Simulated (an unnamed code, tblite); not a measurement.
# Trans-MnH(PMe3)(CO)4 (C7H10MnO4P): spin-state energies by level

Is the singlet the ground state of trans-MnH(PMe3)(CO)4 (C7H10MnO4P)? Other spin states are computed and compared level by level.

Computed with the unnamed code, Gaussian basis. Level: as each input shows.

Plan: triplet, relaxed (GFN1-xTB, GFN2-xTB, PBE0-D4/def2-SVP, PBE-D4/def2-SVP, r2SCAN-D4/def2-SVP, r2SCAN0-D4/def2-SVP, BHLYP-D4/def2-SVP, HF/STO-3G, MP2/def2-SVP); quintet, relaxed (GFN1-xTB, GFN2-xTB, PBE0-D4/def2-SVP, PBE-D4/def2-SVP, r2SCAN-D4/def2-SVP, r2SCAN0-D4/def2-SVP, BHLYP-D4/def2-SVP, HF/STO-3G, MP2/def2-SVP); the singlet's energies come from earlier runs.

5 further runs of the same task are left out: 3 that didn't finish, 2 set aside as unsound or not needed.

### 1 The structure

The singlet was relaxed beforehand with PBE-D4/def2-SVP.

23 atoms, charge 0, spin multiplicity 1.

Atoms are counted from 1 here; the program's logs count them from 0.

Bond lengths: Mn1–H2 1.564 Å, Mn1–P3 2.267 Å, Mn1–C16 1.821 Å, Mn1–C18 1.818 Å, Mn1–C20 1.811 Å, Mn1–C22 1.811 Å, P3–C4 1.845 Å, P3–C5 1.845 Å, P3–C6 1.844 Å, C4–H7 1.109 Å, C4–H8 1.108 Å, C4–H9 1.108 Å, C5–H10 1.108 Å, C5–H11 1.108 Å, C5–H12 1.109 Å, C6–H13 1.107 Å, C6–H14 1.107 Å, C6–H15 1.108 Å and more. Angles: H2–Mn1–P3 178.4°, H2–Mn1–C16 91.9°, H2–Mn1–C18 91.9°, H2–Mn1–C20 76.7°, H2–Mn1–C22 76.7°, P3–Mn1–C16 89.8°, P3–Mn1–C18 86.5°, P3–Mn1–C20 103.3°, P3–Mn1–C22 103.3°, C16–Mn1–C18 176.2°, C16–Mn1–C20 90.1°, C16–Mn1–C22 90.2°, C18–Mn1–C20 90.7°, C18–Mn1–C22 90.7°, C20–Mn1–C22 153.4°, Mn1–P3–C4 114.7°, Mn1–P3–C5 114.7°, Mn1–P3–C6 118.5° and more.

Formally the metal is d6. No spin-orbit coupling is included.

### 2 Relaxing the triplet

The input, in.yaml:

```yaml
crystal:
  periodic: [false, false, false]
  atoms:
    - {symbol: Mn, position_ang: [0.006245, -0.008612, 1.606703]}
    - {symbol: H, position_ang: [-0.053608, -0.017686, 3.169240]}
    - {symbol: P, position_ang: [0.029255, 0.002977, -0.659975]}
    - {symbol: C, position_ang: [-0.846018, -1.418381, -1.446084]}
    - {symbol: C, position_ang: [-0.802971, 1.458266, -1.430821]}
    - {symbol: C, position_ang: [1.658277, -0.017062, -1.524245]}
    - {symbol: H, position_ang: [-0.832596, -1.347711, -2.552634]}
    - {symbol: H, position_ang: [-1.895375, -1.438267, -1.092166]}
    - {symbol: H, position_ang: [-0.358253, -2.361442, -1.130576]}
    - {symbol: H, position_ang: [-1.851266, 1.505631, -1.076348]}
    - {symbol: H, position_ang: [-0.287275, 2.382873, -1.105300]}
    - {symbol: H, position_ang: [-0.791684, 1.399157, -2.538088]}
    - {symbol: H, position_ang: [2.249800, 0.868337, -1.220290]}
    - {symbol: H, position_ang: [2.222881, -0.922714, -1.228834]}
    - {symbol: H, position_ang: [1.524623, -0.009844, -2.624589]}
    - {symbol: C, position_ang: [1.826862, -0.023436, 1.617229]}
    - {symbol: O, position_ang: [2.989768, -0.032478, 1.597666]}
    - {symbol: C, position_ang: [-1.806896, 0.008542, 1.476721]}
    - {symbol: O, position_ang: [-2.965141, 0.020106, 1.354157]}
    - {symbol: C, position_ang: [0.013807, 1.751423, 2.033867]}
    - {symbol: O, position_ang: [0.017109, 2.856480, 2.397777]}
    - {symbol: C, position_ang: [-0.016114, -1.773478, 2.012942]}
    - {symbol: O, position_ang: [-0.031430, -2.882699, 2.363648]}
basis:
  gaussian: {orbitals: def2-SVP}
magnetization: {spin_polarized: true, initial_magnetization: 2}
hamiltonian: {xc: pbe, dispersion: d4}
scf: {lower_state_search: "off"}
output: {orbitals: {seedname: orbitals}}
relax: {f_tol: 0.03, max_steps: 70}
```

Run with:

```sh
> dft run in.yaml --threads 6 --pin off --events-out ev --progress --plain --max-ram 7833MiB
```

Output:

```text
Functional definition: PBE
  name "PBE"
  cite "Perdew, Burke & Ernzerhof, Phys. Rev. Lett. 77, 3865 (1996) doi:10.1103/PhysRevLett.77.3865"
  parent pbe
  parameter kappa = 0.804
  parameter beta = 0.06672455060314922
  exchange = pbe_x(kappa = kappa, mu = beta*pi^2/3)
  correlation = pbe_c(beta = beta)
these checks for a lower state are left out or cut short: stability, starts, cluster_reference, orbital_swaps, neighbouring_geometries, increment
2892 factors; their error is unknown
mean field evaluation 1: about -56141.2906 eV, gradient 9.0e1 eV
mean field evaluation 2: about -55918.1335 eV, gradient 2.0e2 eV
mean field evaluation 4: about -56024.1871 eV, gradient 2.2e2 eV
mean field evaluation 8: about -56172.6333 eV, gradient 1.2e-1 eV
mean field -56172.54749222 eV, -2064.3030452187 hartree, gradient 2.8e-6 eV, S^2 2.015092; 0 other end points of the search recorded, 0 dependent functions left out
the calculation of the forces begins
reference -56172.54756723 eV, -2064.3030479753 hartree; 63, 61 occupied and 190, 192 virtual orbitals, 2892 factors
relax step   1: F+E_penalty+E_count = -56173.43783901 eV  Δ(F+E_penalty+E_count) = +0.000e0 eV  max|allowed force component| = 2.402e0 eV/Å  Δτ_max = 0.0000 Å  (67 SCF iters, accepted)
these checks for a lower state are left out or cut short: stability, starts, cluster_reference, orbital_swaps, neighbouring_geometries, increment
2892 factors; their error is unknown
mean field evaluation 16: about -56172.7881 eV, gradient 1.5e1 eV
mean field -56173.07821234 eV, -2064.3225488235 hartree, gradient 2.7e-6 eV, S^2 2.019952; 0 other end points of the search recorded, 0 dependent functions left out
the calculation of the forces begins
reference -56173.07828225 eV, -2064.3225513926 hartree; 63, 61 occupied and 190, 192 virtual orbitals, 2892 factors
relax step   2: F+E_penalty+E_count = -56173.92762628 eV  Δ(F+E_penalty+E_count) = -4.898e-1 eV  max|allowed force component| = 1.322e0 eV/Å  Δτ_max = 0.1783 Å  (35 SCF iters, accepted)
these checks for a lower state are left out or cut short: stability, starts, cluster_reference, orbital_swaps, neighbouring_geometries, increment
2892 factors; their error is unknown
mean field evaluation 32: about -56173.2296 eV, gradient 2.4e-6 eV
mean field -56173.22964203 eV, -2064.3281137620 hartree, gradient 2.4e-6 eV, S^2 2.022813; 0 other end points of the search recorded, 0 dependent functions left out
the calculation of the forces begins
reference -56173.22971226 eV, -2064.3281163430 hartree; 63, 61 occupied and 190, 192 virtual orbitals, 2892 factors
relax step   3: F+E_penalty+E_count = -56174.05729923 eV  Δ(F+E_penalty+E_count) = -1.297e-1 eV  max|allowed force component| = 5.492e-1 eV/Å  Δτ_max = 0.2000 Å  (32 SCF iters, accepted)
these checks for a lower state are left out or cut short: stability, starts, cluster_reference, orbital_swaps, neighbouring_geometries, increment
2892 factors; their error is unknown
mean field -56173.28948077 eV, -2064.3303127953 hartree, gradient 2.8e-6 eV, S^2 2.024846; 0 other end points of the search recorded, 0 dependent functions left out
the calculation of the forces begins
reference -56173.28955023 eV, -2064.3303153476 hartree; 63, 61 occupied and 190, 192 virtual orbitals, 2892 factors
relax step   4: F+E_penalty+E_count = -56174.09932230 eV  Δ(F+E_penalty+E_count) = -4.202e-2 eV  max|allowed force component| = 2.555e-1 eV/Å  Δτ_max = 0.1359 Å  (34 SCF iters, accepted)
these checks for a lower state are left out or cut short: stability, starts, cluster_reference, orbital_swaps, neighbouring_geometries, increment
2892 factors; their error is unknown
mean field -56173.30582502 eV, -2064.3309134352 hartree, gradient 2.2e-6 eV, S^2 2.025320; 0 other end points of the search recorded, 0 dependent functions left out
the calculation of the forces begins
reference -56173.30589451 eV, -2064.3309159888 hartree; 63, 61 occupied and 190, 192 virtual orbitals, 2892 factors
relax step   5: F+E_penalty+E_count = -56174.11226942 eV  Δ(F+E_penalty+E_count) = -1.295e-2 eV  max|allowed force component| = 2.440e-1 eV/Å  Δτ_max = 0.0695 Å  (34 SCF iters, accepted)
these checks for a lower state are left out or cut short: stability, starts, cluster_reference, orbital_swaps, neighbouring_geometries, increment
2892 factors; their error is unknown
mean field -56173.35753767 eV, -2064.3328138402 hartree, gradient 2.8e-6 eV, S^2 2.027798; 0 other end points of the search recorded, 0 dependent functions left out
the calculation of the forces begins
reference -56173.35760886 eV, -2064.3328164565 hartree; 63, 61 occupied and 190, 192 virtual orbitals, 2892 factors
relax step   6: F+E_penalty+E_count = -56174.16856192 eV  Δ(F+E_penalty+E_count) = -5.629e-2 eV  max|allowed force component| = 5.321e-1 eV/Å  Δτ_max = 0.0956 Å  (36 SCF iters, accepted)
these checks for a lower state are left out or cut short: stability, starts, cluster_reference, orbital_swaps, neighbouring_geometries, increment
2892 factors; their error is unknown
mean field evaluation 64: about -56173.4469 eV, gradient 2.9e-2 eV
mean field -56173.44687171 eV, -2064.3360968057 hartree, gradient 2.3e-6 eV, S^2 2.030536; 0 other end points of the search recorded, 0 dependent functions left out
the calculation of the forces begins
reference -56173.44694435 eV, -2064.3360994749 hartree; 63, 61 occupied and 190, 192 virtual orbitals, 2892 factors
relax step   7: F+E_penalty+E_count = -56174.26541337 eV  Δ(F+E_penalty+E_count) = -9.685e-2 eV  max|allowed force component| = 6.387e-1 eV/Å  Δτ_max = 0.1282 Å  (37 SCF iters, accepted)
these checks for a lower state are left out or cut short: stability, starts, cluster_reference, orbital_swaps, neighbouring_geometries, increment
2892 factors; their error is unknown
mean field -56173.58905523 eV, -2064.3413219534 hartree, gradient 1.8e-6 eV, S^2 2.033897; 0 other end points of the search recorded, 0 dependent functions left out
the calculation of the forces begins
reference -56173.58912934 eV, -2064.3413246772 hartree; 63, 61 occupied and 190, 192 virtual orbitals, 2892 factors
relax step   8: F+E_penalty+E_count = -56174.42277876 eV  Δ(F+E_penalty+E_count) = -1.574e-1 eV  max|allowed force component| = 6.122e-1 eV/Å  Δτ_max = 0.1929 Å  (32 SCF iters, accepted)
these checks for a lower state are left out or cut short: stability, starts, cluster_reference, orbital_swaps, neighbouring_geometries, increment
2892 factors; their error is unknown
mean field -56173.53502840 eV, -2064.3393365040 hartree, gradient 2.9e-6 eV, S^2 2.032561; 0 other end points of the search recorded, 0 dependent functions left out
the calculation of the forces begins
reference -56173.53510402 eV, -2064.3393392832 hartree; 63, 61 occupied and 190, 192 virtual orbitals, 2892 factors
relax step   9: F+E_penalty+E_count = -56174.39341014 eV  Δ(F+E_penalty+E_count) = +2.937e-2 eV  max|allowed force component| = 1.569e0 eV/Å  Δτ_max = 0.1923 Å  (32 SCF iters, rejected (line search))
these checks for a lower state are left out or cut short: stability, starts, cluster_reference, orbital_swaps, neighbouring_geometries, increment
2892 factors; their error is unknown
mean field -56173.63796265 eV, -2064.3431192679 hartree, gradient 2.8e-6 eV, S^2 2.032602; 0 other end points of the search recorded, 0 dependent functions left out
the calculation of the forces begins
reference -56173.63803772 eV, -2064.3431220268 hartree; 63, 61 occupied and 190, 192 virtual orbitals, 2892 factors
relax step  10: F+E_penalty+E_count = -56174.48665620 eV  Δ(F+E_penalty+E_count) = -6.388e-2 eV  max|allowed force component| = 4.874e-1 eV/Å  Δτ_max = 0.0923 Å  (31 SCF iters, accepted)
these checks for a lower state are left out or cut short: stability, starts, cluster_reference, orbital_swaps, neighbouring_geometries, increment
2892 factors; their error is unknown
mean field evaluation 96: about -56173.6485 eV, gradient 4.2e0 eV
mean field -56173.64836989 eV, -2064.3435017269 hartree, gradient 3.1e-6 eV, S^2 2.031851; 0 other end points of the search recorded, 0 dependent functions left out
the calculation of the forces begins
reference -56173.64844519 eV, -2064.3435044944 hartree; 63, 61 occupied and 190, 192 virtual orbitals, 2892 factors
relax step  11: F+E_penalty+E_count = -56174.49785311 eV  Δ(F+E_penalty+E_count) = -1.120e-2 eV  max|allowed force component| = 3.122e-1 eV/Å  Δτ_max = 0.0559 Å  (26 SCF iters, accepted)
these checks for a lower state are left out or cut short: stability, starts, cluster_reference, orbital_swaps, neighbouring_geometries, increment
2892 factors; their error is unknown
mean field -56173.64478382 eV, -2064.3433699415 hartree, gradient 2.1e-6 eV, S^2 2.031297; 0 other end points of the search recorded, 0 dependent functions left out
the calculation of the forces begins
reference -56173.64485909 eV, -2064.3433727076 hartree; 63, 61 occupied and 190, 192 virtual orbitals, 2892 factors
relax step  12: F+E_penalty+E_count = -56174.49680792 eV  Δ(F+E_penalty+E_count) = +1.045e-3 eV  max|allowed force component| = 3.001e-1 eV/Å  Δτ_max = 0.1228 Å  (31 SCF iters, rejected (line search))
these checks for a lower state are left out or cut short: stability, starts, cluster_reference, orbital_swaps, neighbouring_geometries, increment
2892 factors; their error is unknown
mean field -56173.65595626 eV, -2064.3437805210 hartree, gradient 1.8e-6 eV, S^2 2.031686; 0 other end points of the search recorded, 0 dependent functions left out
the calculation of the forces begins
reference -56173.65603172 eV, -2064.3437832940 hartree; 63, 61 occupied and 190, 192 virtual orbitals, 2892 factors
relax step  13: F+E_penalty+E_count = -56174.50408772 eV  Δ(F+E_penalty+E_count) = -6.235e-3 eV  max|allowed force component| = 7.945e-2 eV/Å  Δτ_max = 0.0610 Å  (26 SCF iters, accepted)
these checks for a lower state are left out or cut short: stability, starts, cluster_reference, orbital_swaps, neighbouring_geometries, increment
2892 factors; their error is unknown
mean field -56173.65863328 eV, -2064.3438788997 hartree, gradient 1.8e-6 eV, S^2 2.031346; 0 other end points of the search recorded, 0 dependent functions left out
the calculation of the forces begins
reference -56173.65870881 eV, -2064.3438816755 hartree; 63, 61 occupied and 190, 192 virtual orbitals, 2892 factors
relax step  14: F+E_penalty+E_count = -56174.50582253 eV  Δ(F+E_penalty+E_count) = -1.735e-3 eV  max|allowed force component| = 5.083e-2 eV/Å  Δτ_max = 0.0511 Å  (25 SCF iters, accepted)
these checks for a lower state are left out or cut short: stability, starts, cluster_reference, orbital_swaps, neighbouring_geometries, increment
2892 factors; their error is unknown
mean field evaluation 128: about -56173.6589 eV, gradient 1.4e-1 eV
mean field -56173.65901779 eV, -2064.3438930302 hartree, gradient 2.5e-6 eV, S^2 2.031169; 0 other end points of the search recorded, 0 dependent functions left out
the calculation of the forces begins
reference -56173.65909329 eV, -2064.3438958046 hartree; 63, 61 occupied and 190, 192 virtual orbitals, 2892 factors
relax step  15: F+E_penalty+E_count = -56174.50624576 eV  Δ(F+E_penalty+E_count) = -4.232e-4 eV  max|allowed force component| = 1.532e-2 eV/Å  Δτ_max = 0.0206 Å  (25 SCF iters, accepted)
Total energy: -56174.50632126 eV, -2064.3750308582 hartree
Atom 0 at    -0.001304    -0.008239     1.623021 Å, force    -0.014361     0.000984    -0.015317 eV/Å
Atom 1 at    -0.043704    -0.018095     3.192539 Å, force    -0.001114     0.000090     0.001235 eV/Å
Atom 2 at     0.014563     0.004302    -0.768304 Å, force     0.014063    -0.000637     0.013310 eV/Å
Atom 3 at    -0.855623    -1.424457    -1.537339 Å, force    -0.013168    -0.004381    -0.008043 eV/Å
Atom 4 at    -0.811245     1.466717    -1.522891 Å, force    -0.012315     0.004774    -0.007986 eV/Å
Atom 5 at     1.661614    -0.017153    -1.596203 Å, force     0.008830    -0.000088    -0.000423 eV/Å
Atom 6 at    -0.804760    -1.389577    -2.644202 Å, force     0.000860     0.000923    -0.003421 eV/Å
Atom 7 at    -1.915180    -1.416436    -1.214220 Å, force    -0.001303     0.000478    -0.000623 eV/Å
Atom 8 at    -0.396360    -2.365154    -1.174581 Å, force     0.004286     0.005034     0.001781 eV/Å
Atom 9 at    -1.870326     1.488667    -1.198888 Å, force    -0.001170    -0.000520    -0.000531 eV/Å
Atom 10 at    -0.322779     2.389275    -1.151857 Å, force     0.004146    -0.004976     0.001678 eV/Å
Atom 11 at    -0.762207     1.440489    -2.630075 Å, force     0.000803    -0.000835    -0.003360 eV/Å
Atom 12 at     2.240832     0.867944    -1.266716 Å, force    -0.000647     0.001910    -0.001022 eV/Å
Atom 13 at     2.213263    -0.922660    -1.274919 Å, force    -0.001061    -0.001802    -0.000839 eV/Å
Atom 14 at     1.577306    -0.010866    -2.702113 Å, force    -0.001863     0.000041    -0.003375 eV/Å
Atom 15 at     1.805054    -0.024862     1.904890 Å, force     0.012454    -0.001301     0.011153 eV/Å
Atom 16 at     2.946399    -0.035925     2.127543 Å, force    -0.005019     0.000702    -0.003755 eV/Å
Atom 17 at    -1.819830     0.005564     1.807027 Å, force    -0.004828    -0.000263    -0.001193 eV/Å
Atom 18 at    -2.972868     0.014259     1.962571 Å, force     0.012871    -0.000412     0.005641 eV/Å
Atom 19 at     0.031578     1.994288     1.693313 Å, force     0.003603    -0.010207     0.009832 eV/Å
Atom 20 at     0.066460     2.941596     2.369416 Å, force    -0.004455     0.003362    -0.002254 eV/Å
Atom 21 at    -0.000589    -2.011981     1.668591 Å, force     0.004156     0.009582     0.010225 eV/Å
Atom 22 at     0.019704    -2.967716     2.333398 Å, force    -0.004767    -0.002460    -0.002713 eV/Å
Dipole moment:     0.003834     0.007349    -1.179434 e Å
Checks for a lower state left out: stability, starts, cluster_reference, orbital_swaps, neighbouring_geometries, increment
```

Wall time 84 s (6 threads of Intel Xeon at 2.70GHz, shared host).

Step by step: (the energy doesn't fall at every step)

| step | energy from step 1 (eV) | largest force component (eV/Å) |
| --- | --- | --- |
| 1 | 0.0000 | 2.4022 |
| 2 | -0.4898 | 1.3224 |
| 3 | -0.6195 | 0.5492 |
| 4 | -0.6615 | 0.2555 |
| 5 | -0.6744 | 0.2440 |
| 6 | -0.7307 | 0.5321 |
| 7 | -0.8276 | 0.6387 |
| 8 | -0.9849 | 0.6122 |
| 9 | -0.9556 | 1.5687 |
| 10 | -1.0488 | 0.4874 |
| 11 | -1.0600 | 0.3122 |
| 12 | -1.0590 | 0.3001 |
| 13 | -1.0662 | 0.0795 |
| 14 | -1.0680 | 0.0508 |
| 15 | -1.0684 | 0.0153 |

Close pairs (by a distance rule), those that changed most:

```csv
bond,before (Å),after (Å),change (Å)
Mn1–C22,1.811,2.004,+0.193
Mn1–C20,1.811,2.004,+0.193
Mn1–P3,2.267,2.391,+0.125
Mn1–C18,1.818,1.828,+0.010
Mn1–C16,1.821,1.828,+0.008
Mn1–H2,1.564,1.570,+0.006
P3–C5,1.845,1.841,-0.004
P3–C4,1.845,1.841,-0.004
```

### 3 Triplet, GFN1-xTB

Tight binding, by tblite at 300 K electronic temperature and without a spin-polarisation term:

```python
tblite.interface.Calculator('GFN1-xTB', numbers, positions, charge=0, uhf=2).singlepoint()
```

Energy -1191.0648 eV.

### 4 Triplet, GFN2-xTB

Tight binding, by tblite at 300 K electronic temperature and without a spin-polarisation term:

```python
tblite.interface.Calculator('GFN2-xTB', numbers, positions, charge=0, uhf=2).singlepoint()
```

Energy -1133.0685 eV.

### 5 Triplet, PBE0-D4/def2-SVP

start.molden holds the orbitals of an earlier run on this state, given as this run's starting guess.

The input, in.yaml:

```yaml
crystal:
  periodic: [false, false, false]
  atoms:
    - {symbol: Mn, position_ang: [-0.001304, -0.008239, 1.623021]}
    - {symbol: H, position_ang: [-0.043704, -0.018095, 3.192539]}
    - {symbol: P, position_ang: [0.014563, 0.004302, -0.768304]}
    - {symbol: C, position_ang: [-0.855623, -1.424457, -1.537339]}
    - {symbol: C, position_ang: [-0.811245, 1.466717, -1.522891]}
    - {symbol: C, position_ang: [1.661614, -0.017153, -1.596203]}
    - {symbol: H, position_ang: [-0.804760, -1.389577, -2.644202]}
    - {symbol: H, position_ang: [-1.915180, -1.416436, -1.214220]}
    - {symbol: H, position_ang: [-0.396360, -2.365154, -1.174581]}
    - {symbol: H, position_ang: [-1.870326, 1.488667, -1.198888]}
    - {symbol: H, position_ang: [-0.322779, 2.389275, -1.151857]}
    - {symbol: H, position_ang: [-0.762207, 1.440489, -2.630075]}
    - {symbol: H, position_ang: [2.240832, 0.867944, -1.266716]}
    - {symbol: H, position_ang: [2.213263, -0.922660, -1.274919]}
    - {symbol: H, position_ang: [1.577306, -0.010866, -2.702113]}
    - {symbol: C, position_ang: [1.805054, -0.024862, 1.904890]}
    - {symbol: O, position_ang: [2.946399, -0.035925, 2.127543]}
    - {symbol: C, position_ang: [-1.819830, 0.005564, 1.807027]}
    - {symbol: O, position_ang: [-2.972868, 0.014259, 1.962571]}
    - {symbol: C, position_ang: [0.031578, 1.994288, 1.693313]}
    - {symbol: O, position_ang: [0.066460, 2.941596, 2.369416]}
    - {symbol: C, position_ang: [-0.000589, -2.011981, 1.668591]}
    - {symbol: O, position_ang: [0.019704, -2.967716, 2.333398]}
basis:
  gaussian: {orbitals: def2-SVP, initial_orbitals: start.molden}
magnetization: {spin_polarized: true, initial_magnetization: 2}
hamiltonian: {xc: pbe0, dispersion: d4}
scf: {omitted_lower_state_checks: [starts]}
output: {orbitals: {seedname: orbitals}}
```

Same command.

Output (excerpt; [...] marks lines left out):

```text
Functional definition: PBE0
  name "PBE0"
  cite "Adamo & Barone, J. Chem. Phys. 110, 6158 (1999) doi:10.1063/1.478522"
  cite "Perdew, Burke & Ernzerhof, Phys. Rev. Lett. 77, 3865 (1996) doi:10.1103/PhysRevLett.77.3865"
  parent pbe
[...]
2562 factors; integrals over basis functions are off by at most 1.2e-3 eV
[...]
mean field -56173.28840819 eV, -2064.3302733784 hartree, gradient 2.5e-5 eV, S^2 2.098508; 0 other end points of the search recorded, 0 dependent functions left out
reference -56173.28846113 eV, -2064.3302753239 hartree; 63, 61 occupied and 190, 192 virtual orbitals, 2562 factors
Total energy: -56174.03009997 eV, -2064.3575300487 hartree
Checks for a lower state left out: starts
```

Run time: 14 s. Hardware: 6 threads of Intel Xeon at 2.70GHz, shared host; peak memory 1.4 GiB.

Report: HOMO -4.71 eV, LUMO -2.53 eV (over both spins); ⟨S²⟩ 2.099 (pure: 2.00).

### 6 Triplet, PBE-D4/def2-SVP

in.yaml, as its differences from that of step 5:

```diff
@@ -29,3 +29,3 @@
 magnetization: {spin_polarized: true, initial_magnetization: 2}
-hamiltonian: {xc: pbe0, dispersion: d4}
+hamiltonian: {xc: pbe, dispersion: d4}
 scf: {omitted_lower_state_checks: [starts]}
```

Same command.

Output (excerpt; [...] marks lines left out):

```text
Functional definition: PBE
  name "PBE"
  cite "Perdew, Burke & Ernzerhof, Phys. Rev. Lett. 77, 3865 (1996) doi:10.1103/PhysRevLett.77.3865"
  parent pbe
[...]
2892 factors; their error is unknown
[...]
mean field -56173.65895390 eV, -2064.3438906821 hartree, gradient 2.2e-5 eV, S^2 2.031170; 0 other end points of the search recorded, 0 dependent functions left out
reference -56173.65902940 eV, -2064.3438934568 hartree; 63, 61 occupied and 190, 192 virtual orbitals, 2892 factors
Total energy: -56174.50625736 eV, -2064.3750285100 hartree
Checks for a lower state left out: starts
```

Run time: 7 s. Hardware: 6 threads of Intel Xeon at 2.70GHz, shared host.

From the report: HOMO -3.60 eV, LUMO -4.25 eV (over both spins; with the spin held, an empty level of the minority spin lies below the top filled one); ⟨S²⟩ 2.031 (pure: 2.00).

(Part 1 of 4 ends here.)
